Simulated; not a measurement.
# TiCo3: convergence and cost, part 2 of 2

Aim, for TiCo3: sweep the k-point mesh shifted by half a step.

DFT PBE, scalar-relativistic, plane waves, PAW. Earlier steps stand in the parts before.

## 5. K-point mesh shifted by half a step: 10×10×10

File input.yaml:

```yaml
crystal:
  lattice:
    - [3.614, 0.0, 0.0]
    - [0.0, 3.614, 0.0]
    - [0.0, 0.0, 3.614]
  atoms:
    - { symbol: Ti, position: [0.0, 0.0, 0.0], spin: -0.44 }
    - { symbol: Co, position: [0.0, 0.5, 0.5], spin: 1.23 }
    - { symbol: Co, position: [0.5, 0.0, 0.5], spin: 1.23 }
    - { symbol: Co, position: [0.5, 0.5, 0.0], spin: 1.23 }
basis:
  ecutwfc: 420
kpoints:
  mp_grid: { grid: [10, 10, 10], shift: [0.5, 0.5, 0.5] }
hamiltonian:
  xc: pbe
scf:
  occupations: { method: gaussian, width: 0.1 }
output:
  forces: true
  stress: true
  eigenvalues: true
  populations: true
magnetization:
  spin_polarized: true
```

Run with:

```
$ dft run input.yaml --threads 1 --pin off --max-ram 2560MiB --backend cpu --events-out ev --progress --plain --runs-dir out
```

The program printed:

```text
Warning: RAYON_NUM_THREADS=1 ignored (pool sized by the plan → 1); use --threads N
Engine: dft, aarch64-unknown-linux-gnu
Pseudopotentials: kind: paw
Pseudopotential: Ti, paw, valence charge 12, recommended cutoff 420 eV (normal), Ti.paw
Pseudopotential: Co, paw, valence charge 17, recommended cutoff 420 eV (normal), Co.paw
Functional definition: PBE
  parameter kappa = 0.804
  parameter beta = 0.06672455060314922
  exchange = pbe_x(kappa = kappa, mu = beta*pi^2/3)
  correlation = pbe_c(beta = beta)
Crystal: 4 atoms, lattice volume = 47.202 Å³
Basis set: ecut = 420 eV, 925 PW (Γ), exchange–correlation on 50×50×50 points (8 copies of the dense FFT grid, shifted against one another)
Bands: 41, of which v1, the nominal top of the filled ones, is band 32 counted from 1 (31 counted from 0)
Symmetry: 48 space group operations
Space group: Pm-3m (ITA 221), of the structure as read, at distance tolerance 3.6e-5 Å
Magnetic group: BNS 221.92 (UNI 1594), of the structure as read, at distance tolerance 3.6e-5 Å
k-points: 35 of 1000
Non-local potential: Ti, projectors of the file, l = 0: 3, l = 1: 2, l = 2: 3, l = 3: 1
Non-local potential: Co, projectors of the file, l = 0: 3, l = 1: 2, l = 2: 3, l = 3: 1
PAW form: soft (Blöchl's): semilocal exchange-correlation on the pseudo side does not see the compensation charge
PAW one-centre angular grid: Ti, 590 points (default); XC on 64 Gauss nodes
PAW one-centre angular grid: Co, 590 points (default); XC on 64 Gauss nodes
Initial density: superposition of atomic densities (chi_scale 0.1, normalization cell)
Starting moments: Σ|m| = 4.13 μB on 4 of 4 sites
Initial wavefunctions: pseudopotential atomic-orbital guess
Functional: x = pbe(κ = 0.804, μ = 0.2195149727645171), c = pbe(β = 0.06672455060314922)
SCF iter   1: F=—  HF=-17878.360107 eV  |F-HF|=—  |Δ(HF+E_count)|=         —  Δρ=7.97e-2 (↑7.97e-2 ↓4.65e-2)  dr2=3.95e0  dr2_m=3.20e-1  M=2.314 μB ∫|m|=3.043 μB  β_m=0.30  ethr=3.10e-3  ⟨swp⟩=4.8  Hψ=8726  notcnv=0
Mixer restart at iter 1: flushing history
preconditioner: auto → Kerker (q_TF=auto, 2.863 Å⁻¹)  [metal: Δε(μ)=0.004 eV  Ē_g=10.539 eV  σ=0.100 eV  W_gap=0.02  n_scr=18 (ndim 8)  ℏωp=32.9 eV  f_vac=0.000  D(μ)=6.83/eV (n_scr^D=92)]
spin=Collinear: Kerker preconditioning applied to the charge; magnetization (m = ρ↑ − ρ↓) channel mixes plain (no charge-response kernel on spin).
SCF iter   2: F=—  HF=-17876.911587 eV  |F-HF|=—  |Δ(HF+E_count)|=    1.45e0  Δρ=2.92e-2 (↑1.76e-2 ↓2.92e-2)  dr2=7.29e-1  dr2_m=8.69e-2  M=2.806 μB ∫|m|=3.766 μB  β_m=0.33  ethr=3.10e-3  ⟨swp⟩=2.1  Hψ=4803  notcnv=0  defer=97
SCF iter   3: F=—  HF=-17877.649419 eV  |F-HF|=—  |Δ(HF+E_count)|=   7.38e-1  Δρ=2.03e-2 (↑2.03e-2 ↓1.89e-2)  dr2=4.40e-1  dr2_m=7.76e-2  M=2.843 μB ∫|m|=3.882 μB  β_m=0.66  ethr=1.16e-3  ⟨swp⟩=2.2  Hψ=3421  notcnv=0  defer=97
SCF iter   4: F=—  HF=-17879.078959 eV  |F-HF|=—  |Δ(HF+E_count)|=    1.43e0  Δρ=1.57e-2 (↑1.57e-2 ↓8.65e-3)  dr2=2.45e-1  dr2_m=7.40e-3  M=2.742 μB ∫|m|=3.944 μB  β_m=0.83  ethr=6.98e-4  ⟨swp⟩=2.9  Hψ=4954  notcnv=0  defer=97
SCF iter   5: F=—  HF=-17879.169193 eV  |F-HF|=—  |Δ(HF+E_count)|=   9.02e-2  Δρ=9.79e-3 (↑2.48e-3 ↓9.79e-3)  dr2=1.74e-2  dr2_m=1.24e-2  M=2.689 μB ∫|m|=3.956 μB  β_m=0.68  ethr=3.88e-4  ⟨swp⟩=2.0  Hψ=4794  notcnv=0  defer=113
SCF iter   6: F=—  HF=-17879.169228 eV  |F-HF|=—  |Δ(HF+E_count)|=   3.55e-5  Δρ=4.30e-3 (↑3.09e-3 ↓4.30e-3)  dr2=1.45e-3  dr2_m=5.28e-3  M=2.690 μB ∫|m|=3.978 μB  β_m=0.84  ethr=2.76e-5  ⟨swp⟩=2.0  Hψ=4450  notcnv=0  defer=115
SCF iter   7: F=—  HF=-17879.171968 eV  |F-HF|=—  |Δ(HF+E_count)|=   2.74e-3  Δρ=1.72e-3 (↑8.84e-4 ↓1.72e-3)  dr2=5.87e-4  dr2_m=6.54e-4  M=2.696 μB ∫|m|=4.018 μB  β_m=0.84  ethr=2.31e-6  ⟨swp⟩=2.0  Hψ=5082  notcnv=0  defer=115
SCF iter   8: F=—  HF=-17879.171834 eV  |F-HF|=—  |Δ(HF+E_count)|=   1.34e-4  Δρ=1.20e-3 (↑1.20e-3 ↓2.46e-4)  dr2=6.01e-4  dr2_m=1.07e-4  M=2.695 μB ∫|m|=4.025 μB  β_m=0.92  ethr=9.32e-7  ⟨swp⟩=2.6  Hψ=4726  notcnv=0  defer=115
SCF iter   9: F=—  HF=-17879.171980 eV  |F-HF|=—  |Δ(HF+E_count)|=   1.47e-4  Δρ=3.12e-4 (↑2.62e-4 ↓3.12e-4)  dr2=3.03e-6  dr2_m=3.49e-5  M=2.693 μB ∫|m|=4.028 μB  β_m=0.96  ethr=9.32e-7  ⟨swp⟩=2.0  Hψ=3874  notcnv=0  defer=115
SCF iter  10: F=—  HF=-17879.171985 eV  |F-HF|=—  |Δ(HF+E_count)|=   4.30e-6  Δρ=6.13e-5 (↑6.13e-5 ↓2.87e-5)  dr2=2.20e-6  dr2_m=2.62e-7  M=2.693 μB ∫|m|=4.031 μB  β_m=0.98  ethr=4.81e-9  ⟨swp⟩=2.1  Hψ=5067  notcnv=0  defer=115
SCF iter  11: F=—  HF=-17879.171986 eV  |F-HF|=—  |Δ(HF+E_count)|=   9.74e-7  Δρ=1.47e-5 (↑6.57e-6 ↓1.47e-5)  dr2=8.01e-8  dr2_m=4.01e-8  M=2.693 μB ∫|m|=4.030 μB  β_m=0.99  ethr=3.49e-9  ⟨swp⟩=2.0  Hψ=3932  notcnv=0  defer=115
SCF iter  12: F=—  HF=-17879.171986 eV  |F-HF|=—  |Δ(HF+E_count)|=   3.04e-8  Δρ=5.61e-6 (↑3.62e-6 ↓5.61e-6)  dr2=2.89e-8  dr2_m=6.88e-10  M=2.693 μB ∫|m|=4.031 μB  β_m=0.95  ethr=1.27e-10  ⟨swp⟩=2.0  Hψ=4116  notcnv=0  defer=115
SCF iter  13: F=-17879.171986 eV  HF=-17879.171986 eV  |F-HF|=4.20e-9  |Δ(HF+E_count)|=   2.11e-9  Δρ=1.74e-6 (↑8.97e-7 ↓1.74e-6)  dr2=4.53e-9  dr2_m=1.23e-10  M=2.693 μB ∫|m|=4.031 μB  ethr=4.60e-11  ⟨swp⟩=7.4  Hψ=9805  notcnv=0
SCF 1 converged in 13 iterations: F = -17879.171986 eV  dr2 = 4.53e-9
SCF converged after 13 iterations
Magnetization: 2.6929 μB (32.8465 up, 30.1535 down)
Absolute magnetization: 4.0311 μB (∫|ρ↑−ρ↓|, with the PAW one-centre terms)
Spin contamination: 0.1796 ħ² per cell (⟨S²⟩ above its minimum at these occupations)
Per-site moments (μB) at R_I (Å): [(-0.3963398962081187, 1.0541371117233753), (1.1145548916873975, 1.0541371117233753), (1.1145548916873975, 1.0541371117233753), (1.1145548916873973, 1.0541371117233753)]
Free energy (F): -17879.171986 eV
Harris-Foulkes:  -17879.171986 eV  (|F-HF|=4.20e-9)
Internal energy: -17879.147716 eV  (E = F + TS)
E sigma→0 (E₀):  -17879.159851 eV
Entropy (-TS):   -0.024270 eV (-6.067 meV/atom)
Fermi energy:    17.698528 eV
--- Per-component energies (eV) ---
  E_band       = -876.069201
  E_kinetic    = 1640.203933
  E_local      = -9634.007404  (includes V_loc(G=0)·N_el)
  E_nonlocal   = 1367.572664
  E_hartree    = 4064.595620
  E_xc         = -576.611781
  E_vxc        = -740.359296  (∫ρ·V_xc dr)
  E_paw        = -5593.487604  (= ΣΔE_a)
  E_vpaw       = -1638.672614  (= ΣTr[D̂ρ^β])
  E_aug_tail   = 0.000378  (compensation charges beyond the density's cutoff)
  E_ewald      = -9147.413523
  E_smearing   = -0.024270  (= −TS)
  E_closure    = -0.000000  (closes the sum)
  Σ components = -17879.171986   (vs F -17879.171986, Δ=0.00e0)
--- Forces (eV/Å), atoms counted from 1 ---
  atom   1  Ti    -0.00000000     0.00000000    -0.00000000
  atom   2  Co     0.00000000    -0.00000000     0.00000000
  atom   3  Co     0.00000000    -0.00000000     0.00000000
  atom   4  Co     0.00000000    -0.00000000     0.00000000
  max |Σ_I F_I| component: 2.02e-28 eV/Å
--- Stress (GPa, compression-positive) ---
       -1.475370       0.000000       0.000000
       -0.000000      -1.475370       0.000000
        0.000000       0.000000      -1.475370
  P = ⅓ Tr σ = -1.4754 GPa (-14.754 kbar)
--- Band table (eV; the first three rows and the last of 70) ---
  k-point 0 ↑: bands = ["-77.7490", "-77.7113", "-77.7113", "-41.1266", "-41.1219", "-41.1219", "-40.9374", "-40.9374", "-40.9347", "-40.9247", "-40.9211", "-40.9211", "-38.6713", "-14.9403", "-14.9393", "-14.9393", "9.7429", "13.2110", "13.2110", "13.4193", "13.9669", "13.9685", "13.9685", "15.9432", "15.9962", "15.9962", "16.7612", "16.7612", "17.2423", "17.4757", "17.4757", "17.5826", "19.6748", "19.6748", "20.0081", "20.5239", "20.5239", "21.2687", "21.2687", "21.5744", "28.7144"]
  k-point 1 ↑: bands = ["-77.7473", "-77.7130", "-77.7114", "-41.1266", "-41.1187", "-41.1133", "-40.9412", "-40.9400", "-40.9331", "-40.9315", "-40.9224", "-40.9223", "-38.6691", "-14.9503", "-14.9402", "-14.9397", "10.0014", "13.2957", "13.3666", "13.5216", "14.0486", "14.0689", "14.0699", "15.8547", "16.0526", "16.0530", "16.6676", "16.7740", "17.1002", "17.1275", "17.2033", "17.5669", "18.9254", "19.6006", "19.6547", "19.9411", "20.6431", "20.9531", "22.1842", "22.2613", "28.6288"]
  k-point 2 ↑: bands = ["-77.7442", "-77.7160", "-77.7114", "-41.1231", "-41.1132", "-41.1015", "-40.9503", "-40.9464", "-40.9363", "-40.9322", "-40.9259", "-40.9240", "-38.6655", "-14.9672", "-14.9408", "-14.9403", "10.5007", "13.3736", "13.6508", "13.7243", "14.2009", "14.2694", "14.2712", "15.6855", "16.1290", "16.1308", "16.4934", "16.6228", "16.6380", "16.7890", "16.9997", "17.5609", "17.7988", "19.3385", "19.4046", "19.5153", "20.4727", "20.8203", "23.2545", "23.2556", "28.4041"]
  k-point 34 ↓: bands = ["-76.3815", "-76.3806", "-76.3806", "-39.7914", "-39.7784", "-39.7762", "-39.7762", "-39.6301", "-39.6301", "-39.6295", "-39.5769", "-39.5769", "-39.0434", "-15.3598", "-15.3588", "-15.3588", "13.5167", "13.6026", "13.6026", "14.3385", "16.5690", "16.5690", "16.6402", "16.7672", "16.8803", "16.8803", "16.9463", "16.9463", "17.2639", "17.7736", "17.7736", "17.9716", "18.6819", "18.9543", "18.9543", "19.9232", "19.9232", "20.2012", "20.6661", "20.6661", "25.6975"]
--- Löwdin populations: 4 sites ---
  site symbol       q [e]    m [muB]
     0     Ti     11.8846    -0.5370
     1     Co     16.7855     1.1210
     2     Co     16.7855     1.1210
     3     Co     16.7855     1.1210
  spilling = 0.012047 (of n_electrons = 63.000000)
```

Wall time 16 s (1 thread of Arm Neoverse V1, shared host); peak memory 0.45 GiB.

This run gives -4469.7900 eV/atom at zero smearing, pressure -1.48 GPa and no gap on the mesh. Site moments in spheres: Ti -0.40, Co +1.11 (×3) μB; cell moment 2.69 μB.

## 6. What the k-point mesh shifted by half a step changes

Energies are per atom, extrapolated to zero smearing, and count from the base run (12×12×12 mesh through Γ, Gaussian smearing of 0.1 eV). Pressure is positive in compression.

```tsv
shifted mesh	ΔE (meV/atom)	pressure (GPa)	cell moment (μB)	irreducible points	SCF cycles	CPU time
6×6×6	3.48	-1.59	2.64	10	13	5.8 s
8×8×8	-3.14	-1.49	2.72	20	13	9.7 s
10×10×10	0.84	-1.48	2.69	35	13	16 s
```

Times: CPU seconds on a shared machine, a rough guide.

## 7. Summary of results

The summary covers parts 1 to 2.

| quantity | value |
| --- | --- |
| largest energy shift, k-point mesh shifted by half a step | 3.48 meV/atom at 6×6×6 |

What this shows: The densest shifted mesh lands 0.84 meV/atom from the base run.
